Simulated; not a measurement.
# Rh (Rhodium): a relaxation

Aim: for Rh (Rhodium), find the bulk's equilibrium cell.

The COD entry's cell or inner coordinates are ideal or old and differ from later refinements, so a difference from it is no clean test against experiment.

Program: an electronic-structure code. Level of theory: DFT PBE+D3(BJ), scalar-relativistic, plane waves, PAW. These are calculated values, not measurements.

1 further run of the same task is left out (set aside as unsound or not needed).

## Step 1: The system as given

Symmetry: Fm-3m, No. 225, cubic system. The conventional cell has a = 3.796 Å, b = 3.796 Å, c = 3.796 Å, α = 90.00°, β = 90.00°, γ = 90.00°. Rh (site symmetry m-3m) has 12 Rh at 2.68 Å as nearest neighbours.

Coordinates:

```cif
data_structure
_symmetry_space_group_name_H-M 'Fm-3m'
_symmetry_Int_Tables_number 225
_cell_length_a 3.7957
_cell_length_b 3.7957
_cell_length_c 3.7957
_cell_angle_alpha 90.000
_cell_angle_beta 90.000
_cell_angle_gamma 90.000
_cell_volume 54.69
loop_
_atom_site_label
_atom_site_type_symbol
_atom_site_symmetry_multiplicity
_atom_site_Wyckoff_symbol
_atom_site_fract_x
_atom_site_fract_y
_atom_site_fract_z
_atom_site_occupancy
Rh1 Rh 4 a 0.00000 0.00000 0.00000 1
```

Source of the structure: the Crystallography Open Database.

(A quick probe on a coarse mesh, which set the mesh and smearing, is not shown.)

## Step 3: Relaxing cell and atoms

File input.yaml:

```yaml
crystal:
  lattice:
    - [0.0, 1.89785, 1.89785]
    - [1.89785, 0.0, 1.89785]
    - [1.89785, 1.89785, 0.0]
  atoms:
    - { symbol: Rh, position: [0.0, 0.0, 0.0] }
basis:
  ecutwfc: 420
kpoints:
  mp_grid: { grid: [18, 18, 18] }
hamiltonian:
  xc: pbe
  dispersion: d3bj
scf:
  occupations: { method: gaussian, width: 0.1 }
output:
  forces: true
  stress: true
  eigenvalues: true
  write_density: true
  write_potential: true
  elf: true
  volumetric_format: npy
relax:
  adjacent_minimum: "off"
  f_tol: 0.005
  max_steps: 80
  cell: { stress_tol: 0.05 }
```

Run with:

```bash
dft run input.yaml --threads 2 --pin off --max-ram 5120MiB --backend cpu --events-out ev --progress --plain --runs-dir out
```

Q: Predict the outcome of this session. Wanted: bulk: relaxed cell; bulk: volume.

**Answer**, as computed:

| quantity | value |
| --- | --- |
| bulk: relaxed cell (conventional) | a = 3.793 Å, b = 3.793 Å, c = 3.793 Å, α = 90.00°, β = 90.00°, γ = 90.00° |
| bulk: space group (0.01 Å) | Fm-3m (No. 225) |
| bulk: volume | 13.65 Å³/atom |

In words: The bulk's volume hardly moved (-0.2 %). Measured lattice constant a of Rh: 3.803 Å (quoted in “Strong-coupling superconductivity of SrIr2 and SrRh2: Phonon engineering of metallic Ir and Rh”, 2021, arxiv:2108.03692). This calculation gives 3.793 Å (-0.3 %). That is the cell relaxed with PBE+D3(BJ), without thermal expansion or zero-point motion.

**Sources of the measured values.**

From “Strong-coupling superconductivity of SrIr2 and SrRh2: Phonon engineering of metallic Ir and Rh”, 2021, arxiv:2108.03692, for a bulk crystal of Rh: lattice constant a 3.803 Å.

One of the runs behind this, the PBE+D3(BJ) relaxation (8 atoms in its input), took 60 s of wall time on 2 threads of Intel Xeon 6975P-C (Granite Rapids), with a peak memory of 0.87 GiB. The host was shared with other jobs. The program was a development build.
